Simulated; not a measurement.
# LaCrAsO (P4/nmm): from the first guess to the electronic structure, part 2 of 2

Task: find the zero-pressure cell of LaCrAsO (P4/nmm) and describe its electrons.

DFT PBE, scalar-relativistic, plane waves, PAW. The steps go on from the part before. Spin polarisation is switched off on purpose; where the compound carries moments, volume, stiffness and gap are then not the real material's.

## Step 4: Bands and density of states at the final cell

File input.yaml:

```yaml
crystal:
  lattice:
    - [3.904516463, 0.0, 0.0]
    - [0.0, 3.904516463, 0.0]
    - [0.0, 0.0, 9.389645457]
  atoms:
    - { symbol: La, position: [0.5, 0.0, 0.1386674909] }
    - { symbol: La, position: [0.0, 0.5, 0.8613325091] }
    - { symbol: Cr, position: [0.0, 0.0, 0.5] }
    - { symbol: Cr, position: [0.5, 0.5, 0.5] }
    - { symbol: As, position: [0.5, 0.0, 0.6615272308] }
    - { symbol: As, position: [0.0, 0.5, 0.3384727692] }
    - { symbol: O, position: [0.0, 0.0, 0.0] }
    - { symbol: O, position: [0.5, 0.5, 0.0] }
basis:
  ecutwfc: 420
  ecutrho_ratio: 4
kpoints:
  mp_grid: { grid: [8, 8, 4] }
  band_path:
    path:
      - [[0.0, 0.0, 0.0], [0.0, 0.5, 0.0], [0.5, 0.5, 0.0], [0.0, 0.0, 0.0], [0.0, 0.0, 0.5], [0.0, 0.5, 0.5], [0.5, 0.5, 0.5], [0.0, 0.0, 0.5]]
      - [[0.0, 0.5, 0.0], [0.0, 0.5, 0.5]]
      - [[0.5, 0.5, 0.0], [0.5, 0.5, 0.5]]
    npoints: 14
hamiltonian:
  xc: pbe
scf:
  occupations: { method: gaussian, width: 0.05 }
  n_extra_bands: 31
output:
  forces: true
  stress: true
  eigenvalues: true
  populations: true
  hubbard: { sites: [{ species: La, l: f }] }
  dos: { projected: true, de: 0.02, nscf_kmesh: { grid: [12, 12, 6] } }
  bader: true
```

Launch:

```console
$ dft run input.yaml --threads 2 --pin off --max-ram 5120MiB --backend cpu --events-out ev --progress --plain --runs-dir out
```

Log:

```text
Warning: RAYON_NUM_THREADS=2 ignored (pool sized by the plan → 2); use --threads N
La: projections on atomic orbitals take those of the free atom [Kr 4d10] 4f0 5s2 5p6 5d1 6s2, of charge +0.00 (hamiltonian.pseudopotentials.projection_atoms); the dataset's partial waves leave at most 1.9e-5 of an orbital's norm unspanned inside its sphere
scf.n_extra_bands = 31 over 46 filled bands (N_el = 92.0): the run solves 77 bands
Engine: dft, x86_64-unknown-linux-gnu
Pseudopotentials: kind: paw
Pseudopotential: La, paw, valence charge 11, recommended cutoff 420 eV (normal), La.paw
Pseudopotential: Cr, paw, valence charge 14, recommended cutoff 420 eV (normal), Cr.paw
Pseudopotential: As, paw, valence charge 15, recommended cutoff 420 eV (normal), As.paw
Pseudopotential: O, paw, valence charge 6, recommended cutoff 420 eV (normal), O.paw
Functional definition: PBE
  parameter kappa = 0.804
  parameter beta = 0.06672455060314922
  exchange = pbe_x(kappa = kappa, mu = beta*pi^2/3)
  correlation = pbe_c(beta = beta)
Crystal: 8 atoms, lattice volume = 143.147 Å³
Basis set: ecut = 420 eV, 2831 PW (Γ), exchange–correlation on 54×54×128 points (8 copies of the dense FFT grid, shifted against one another)
Bands: 77, of which v1, the nominal top of the filled ones, is band 46 counted from 1 (45 counted from 0)
Symmetry: 16 space group operations
Space group: P4/nmm (ITA 129), of the structure as read, at distance tolerance 5.2e-5 Å
k-points: 45 of 256
Non-local potential: La, projectors of the file, l = 0: 3, l = 1: 2, l = 2: 2, l = 3: 3
Non-local potential: Cr, projectors of the file, l = 0: 3, l = 1: 2, l = 2: 3, l = 3: 1
Non-local potential: As, projectors of the file, l = 0: 2, l = 1: 2, l = 2: 3, l = 3: 1
Non-local potential: O, projectors of the file, l = 0: 2, l = 1: 2, l = 2: 1
PAW form: soft (Blöchl's): semilocal exchange-correlation on the pseudo side does not see the compensation charge
PAW one-centre angular grid: La, 590 points (default); XC on 64 Gauss nodes
PAW one-centre angular grid: Cr, 590 points (default); XC on 64 Gauss nodes
PAW one-centre angular grid: As, 590 points (default); XC on 64 Gauss nodes
PAW one-centre angular grid: O, 110 points (default); XC on 64 Gauss nodes
Initial density: superposition of atomic densities (neutral atoms: chi_scale 0, normalization atom), corrected by the library's trained network
Initial wavefunctions: pseudopotential atomic-orbital guess
Functional: x = pbe(κ = 0.804, μ = 0.2195149727645171), c = pbe(β = 0.06672455060314922)
SCF iter   1: F=—  HF=-30111.491864 eV  |F-HF|=—  |Δ(HF+E_count)|=         —  Δρ=9.80e-3  dr2=2.15e-1  ethr=1.77e-3  ⟨swp⟩=4.6  Hψ=11127  notcnv=0  defer=247
preconditioner: auto → Kerker (q_TF=auto, 2.534 Å⁻¹)  [metal: Δε(μ)=0.038 eV  Ē_g=11.064 eV  σ=0.050 eV  W_gap=0.39  n_scr=38 (ndim 8)  ℏωp=22.4 eV  f_vac=0.001  D(μ)=5.68/eV (n_scr^D=56)]
SCF iter   2: F=—  HF=-30111.479532 eV  |F-HF|=—  |Δ(HF+E_count)|=   1.23e-2  Δρ=3.99e-3  dr2=5.92e-2  ethr=2.34e-4  ⟨swp⟩=2.0  Hψ=4291  notcnv=0  defer=586
SCF iter   3: F=—  HF=-30111.476678 eV  |F-HF|=—  |Δ(HF+E_count)|=   2.85e-3  Δρ=9.06e-4  dr2=8.67e-3  ethr=6.43e-5  ⟨swp⟩=2.0  Hψ=3325  notcnv=0  defer=586
SCF iter   4: F=—  HF=-30111.475986 eV  |F-HF|=—  |Δ(HF+E_count)|=   6.92e-4  Δρ=3.87e-4  dr2=2.14e-3  ethr=9.43e-6  ⟨swp⟩=1.9  Hψ=2959  notcnv=0  defer=586
SCF iter   5: F=—  HF=-30111.475700 eV  |F-HF|=—  |Δ(HF+E_count)|=   2.86e-4  Δρ=2.55e-4  dr2=4.51e-4  ethr=2.33e-6  ⟨swp⟩=2.0  Hψ=2682  notcnv=0  defer=586
SCF iter   6: F=—  HF=-30111.475604 eV  |F-HF|=—  |Δ(HF+E_count)|=   9.56e-5  Δρ=1.39e-4  dr2=1.50e-4  ethr=4.91e-7  ⟨swp⟩=2.0  Hψ=3040  notcnv=0  defer=586
SCF iter   7: F=—  HF=-30111.475585 eV  |F-HF|=—  |Δ(HF+E_count)|=   1.93e-5  Δρ=3.71e-5  dr2=4.64e-6  ethr=1.63e-7  ⟨swp⟩=2.0  Hψ=3367  notcnv=0  defer=586
SCF iter   8: F=—  HF=-30111.475612 eV  |F-HF|=—  |Δ(HF+E_count)|=   2.72e-5  Δρ=1.57e-5  dr2=6.00e-7  ethr=5.04e-9  ⟨swp⟩=2.3  Hψ=5041  notcnv=0  defer=802
SCF iter   9: F=—  HF=-30111.475612 eV  |F-HF|=—  |Δ(HF+E_count)|=   7.52e-8  Δρ=6.18e-6  dr2=8.65e-8  ethr=1.09e-10  ⟨swp⟩=9.9  Hψ=17601  notcnv=0
SCF iter  10: F=-30111.475612 eV  HF=-30111.475612 eV  |F-HF|=2.09e-8  |Δ(HF+E_count)|=   1.28e-7  Δρ=3.41e-6  dr2=3.69e-8  ethr=9.40e-11  ⟨swp⟩=4.4  Hψ=8868  notcnv=0
SCF 1 converged in 10 iterations: F = -30111.475612 eV  dr2 = 3.69e-8
NSCF: frozen V_eff on 129 k-points
NSCF: frozen V_eff on 112 k-points
SCF converged after 10 iterations
Free energy (F): -30111.475612 eV
Harris-Foulkes:  -30111.475612 eV  (|F-HF|=2.09e-8)
Internal energy: -30111.466398 eV  (E = F + TS)
E sigma→0 (E₀):  -30111.471005 eV
Entropy (-TS):   -0.009214 eV (-1.152 meV/atom)
Fermi energy:    12.611716 eV
--- Per-component energies (eV) ---
  E_band       = -864.463205
  E_kinetic    = 1632.740063
  E_local      = -9599.101284  (includes V_loc(G=0)·N_el)
  E_nonlocal   = -892.065659
  E_hartree    = 4607.252343
  E_xc         = -866.716944
  E_vxc        = -1001.918157  (∫ρ·V_xc dr)
  E_paw        = -17213.234929  (= ΣΔE_a)
  E_vpaw       = -218.640912  (= ΣTr[D̂ρ^β])
  E_aug_tail   = 0.005623  (compensation charges beyond the density's cutoff)
  E_ewald      = -7780.345611
  E_smearing   = -0.009214  (= −TS)
  E_closure    = -0.000000  (closes the sum)
  Σ components = -30111.475612   (vs F -30111.475612, Δ=0.00e0)
--- Forces (eV/Å), atoms counted from 1 ---
  atom   1  La     0.00000000     0.00000000    -0.00230590
  atom   2  La    -0.00000000     0.00000000     0.00230590
  atom   3  Cr     0.00000000     0.00000000    -0.00000000
  atom   4  Cr    -0.00000000     0.00000000     0.00000000
  atom   5  As     0.00000000     0.00000000     0.00065153
  atom   6  As    -0.00000000     0.00000000    -0.00065153
  atom   7  O      0.00000000     0.00000000    -0.00000000
  atom   8  O     -0.00000000     0.00000000     0.00000000
  max |Σ_I F_I| component: 0.00e0 eV/Å
--- Stress (GPa, compression-positive) ---
       -0.003939      -0.000000       0.000000
       -0.000000      -0.003939      -0.000000
        0.000000      -0.000000       0.019198
  P = ⅓ Tr σ = 0.0038 GPa (0.038 kbar)
--- Band table (eV; the first three rows and the last of 45) ---
  k-point 0: bands = ["-59.0148", "-58.9668", "-30.5331", "-30.5331", "-30.3343", "-30.3343", "-30.2303", "-30.1804", "-22.5589", "-22.5555", "-22.5485", "-22.5481", "-22.5403", "-22.5403", "-22.5389", "-22.5389", "-22.5208", "-22.5207", "-19.3642", "-19.1385", "-6.8775", "-5.2760", "-3.1683", "-3.1683", "-2.8678", "-2.7181", "-2.7181", "-1.3601", "1.0945", "1.8284", "7.5274", "7.8721", "8.1115", "8.1445", "8.1445", "9.1278", "9.4098", "9.4098", "10.0766", "10.0766", "10.6040", "10.8705", "10.8705", "12.2232", "12.3684", "12.9110", "13.4845", "13.4845", "13.5774", "14.3674", "14.7057", "14.7521", "15.1485", "15.1485", "15.5255", "15.5752", "15.6277", "15.6277", "15.7806", "15.7955", "15.8458", "15.8458", "15.9345", "15.9345", "16.0592", "16.1478", "16.1478", "16.5587", "16.7283", "16.8243", "16.9924", "17.8296", "18.0846", "18.6417", "19.1683", "19.1683", "19.6911"]
  k-point 1: bands = ["-59.0148", "-58.9668", "-30.5331", "-30.5331", "-30.3343", "-30.3343", "-30.2303", "-30.1804", "-22.5589", "-22.5555", "-22.5485", "-22.5481", "-22.5403", "-22.5403", "-22.5389", "-22.5389", "-22.5208", "-22.5207", "-19.3642", "-19.1385", "-6.8771", "-5.2760", "-3.1683", "-3.1683", "-2.8775", "-2.7180", "-2.7180", "-1.3367", "1.0446", "1.8684", "7.3292", "7.8707", "8.1339", "8.1339", "8.4154", "9.0730", "9.4965", "9.4965", "9.9554", "9.9554", "10.6040", "10.9236", "10.9236", "12.2556", "12.4168", "12.7159", "13.4848", "13.4848", "13.5758", "14.3674", "14.3710", "15.0113", "15.0543", "15.0543", "15.5246", "15.6823", "15.6823", "15.7116", "15.7833", "15.8004", "15.8523", "15.8523", "15.9492", "15.9492", "16.0511", "16.1730", "16.1730", "16.5020", "16.8176", "16.9187", "16.9402", "18.0113", "18.0924", "18.4127", "19.0209", "19.0209", "19.9758"]
  k-point 2: bands = ["-59.0148", "-58.9668", "-30.5331", "-30.5331", "-30.3343", "-30.3343", "-30.2303", "-30.1804", "-22.5589", "-22.5555", "-22.5485", "-22.5481", "-22.5403", "-22.5403", "-22.5389", "-22.5389", "-22.5208", "-22.5207", "-19.3641", "-19.1386", "-6.8767", "-5.2760", "-3.1684", "-3.1684", "-2.8869", "-2.7180", "-2.7180", "-1.3132", "0.9982", "1.9044", "7.2016", "7.8690", "8.1235", "8.1235", "8.7327", "8.9373", "9.7099", "9.7099", "9.7140", "9.7140", "10.6040", "10.9699", "10.9699", "12.3526", "12.4656", "12.4702", "13.4853", "13.4853", "13.5734", "14.1946", "14.3674", "14.9779", "14.9779", "15.1086", "15.5237", "15.7181", "15.7181", "15.7667", "15.7860", "15.8518", "15.8518", "15.8560", "15.9670", "15.9670", "16.0386", "16.2031", "16.2031", "16.5014", "16.8111", "16.9009", "17.1578", "18.1000", "18.1025", "18.1912", "18.9239", "18.9239", "19.9477"]
  k-point 44: bands = ["-58.9904", "-58.9904", "-30.5615", "-30.5615", "-30.3142", "-30.3142", "-30.2043", "-30.2043", "-22.5552", "-22.5552", "-22.5491", "-22.5491", "-22.5424", "-22.5424", "-22.5397", "-22.5397", "-22.5194", "-22.5194", "-19.1099", "-19.1099", "-7.0968", "-7.0968", "-3.3020", "-3.3020", "-3.1524", "-3.1524", "-1.1319", "-1.1319", "2.1052", "2.1052", "7.9211", "7.9211", "8.0024", "8.0024", "9.6436", "9.6436", "9.7741", "9.7741", "9.8095", "9.8095", "10.2412", "10.2412", "11.2818", "11.2818", "11.3142", "11.3142", "12.6125", "12.6125", "13.2262", "13.2262", "14.3994", "14.3994", "15.4233", "15.4233", "15.5296", "15.5296", "15.7163", "15.7163", "15.8720", "15.8720", "15.9468", "15.9468", "15.9583", "15.9583", "16.1284", "16.1284", "16.7338", "16.7338", "17.1012", "17.1012", "17.1876", "17.1876", "17.9937", "17.9937", "20.2468", "20.2468", "20.4811"]
--- Löwdin populations: 8 sites ---
  site symbol       q [e]
     0     La     10.3236
     1     La     10.3236
     2     Cr     13.7213
     3     Cr     13.7213
     4     As     15.3484
     5     As     15.3484
     6      O      6.4556
     7      O      6.4556
  spilling = 0.003284 (of n_electrons = 92.000000)
--- Bader charges: 8 sites ---
  site symbol  charge [e]  shift [e]
     0     La      1.8982     0.0004
     1     La      1.8982     0.0004
     2     Cr      0.5650     0.0004
     3     Cr      0.5650     0.0004
     4     As     -1.1802     0.0004
     5     As     -1.1802     0.0004
     6      O     -1.2830     0.0004
     7      O     -1.2830     0.0004
  estimated error of the sums over rays = 7.3e-4 e
--- Occupation matrices: 2 shells (Löwdin-built; ε = 2.00e-2, provisional) ---
  La0 f_4F: site group C4v (4mm)
  La0 f_4F -      Tr n = 0.1584  λ = 0.016 0.016 0.021 0.022 0.022 0.023 0.038  [7× z3 0.14 E(0.57)]
  La1 f_4F: site group C4v (4mm)
  La1 f_4F -      Tr n = 0.1584  λ = 0.016 0.016 0.021 0.022 0.022 0.023 0.038  [7× z3 0.14 E(0.57)]
  Tr n, λ and their labels are of the run-group-symmetrised matrices; stabiliser: 32 of 32 elements of G0×{1,Θ} (closed), max defect 1.2e-16 at τ = 4.2e-3
```

It took 2.3 min on 2 threads of Intel Xeon Platinum 8259CL at 2.50GHz (Skylake/Cascade Lake), shared host; peak memory 1.1 GiB.

This gives: volume 17.893 Å³/atom, pressure 0.00 GPa, metallic.

Band energies at the corners of the path (eV from the Fermi level), the three nearest on each side:

```tsv
point	filled	empty
Γ	-1.74 -0.39 -0.24	0.30 0.87 0.87
X	-0.46 -0.11 -0.11	1.26 1.26 1.59
M	-1.34 -1.31 -1.31	0.01 0.01 0.61
Z	-0.26 -0.15 -0.14	0.87 0.87 0.96
R	-0.47 -0.11 -0.11	1.37 1.37 1.66
A	-1.33 -1.30 -1.30	0.00 0.00 0.61
```

Bands that cross the Fermi level on the path (counted from 0), with the number of crossings: 45: 5, 46: 4, 47: 4.

Counts of states by energy window, in eV from the Fermi level:

```tsv
from	to	total	La 4f	Cr 3d	La 5d	As 4p	O 2p
-7	-6	0.00	0.00	0.00	0.00	0.00	0.00
-6	-5	0.11	0.00	0.01	0.02	0.02	0.04
-5	-4	8.22	0.10	0.58	1.42	1.74	3.46
-4	-3	6.82	0.16	0.99	0.70	1.63	2.86
-3	-2	8.33	0.22	1.78	0.31	3.04	2.57
-2	-1	3.42	0.02	2.68	0.09	0.42	0.06
-1	0	4.76	0.07	3.84	0.22	0.41	0.06
0	1	5.88	0.08	5.14	0.18	0.27	0.03
1	2	6.05	0.56	3.19	0.75	1.05	0.08
2	3	7.08	5.16	0.40	0.88	0.26	0.06
3	4	23.53	19.56	0.49	1.89	0.59	0.33
4	5	6.77	1.18	0.18	3.47	0.31	0.34
5	6	5.94	0.44	0.15	2.91	0.46	0.28
```

The projection uses the shells of the potentials' files: it has no valence p orbitals on Cr, so such weight is missing from the shares.

## Step 5: Summary of results

The summary covers parts 1 to 2. Changes of volume or cell count from the first structure of part 1.

```
                 quantity                                                                      value
              space group                                                           P4/nmm (No. 129)
        conventional cell  a = 3.905 Å, b = 3.905 Å, c = 9.390 Å, α = 90.00°, β = 90.00°, γ = 90.00°
                   volume                                                             17.893 Å³/atom
                 pressure                                                                   0.00 GPa
                      gap                                                               none (metal)
states at the Fermi level                                                    about 6 per eV per cell
            Bader charges                                    La +1.90; Cr +0.56; As -1.18; O -1.28 e
```

From the first run shown, the volume went from 18.34 to 17.89 Å³/atom (-2.5 %) in one relaxation, where the pressure is zero within 0.01 GPa. Bands cross the Fermi level, so it is a metal at this level; the largest share of the states at the Fermi level is Cr 3d (91 % of the projected weight). The Bader partition leaves La most positive, at +1.90 e. Spin polarisation wasn't allowed in this run.
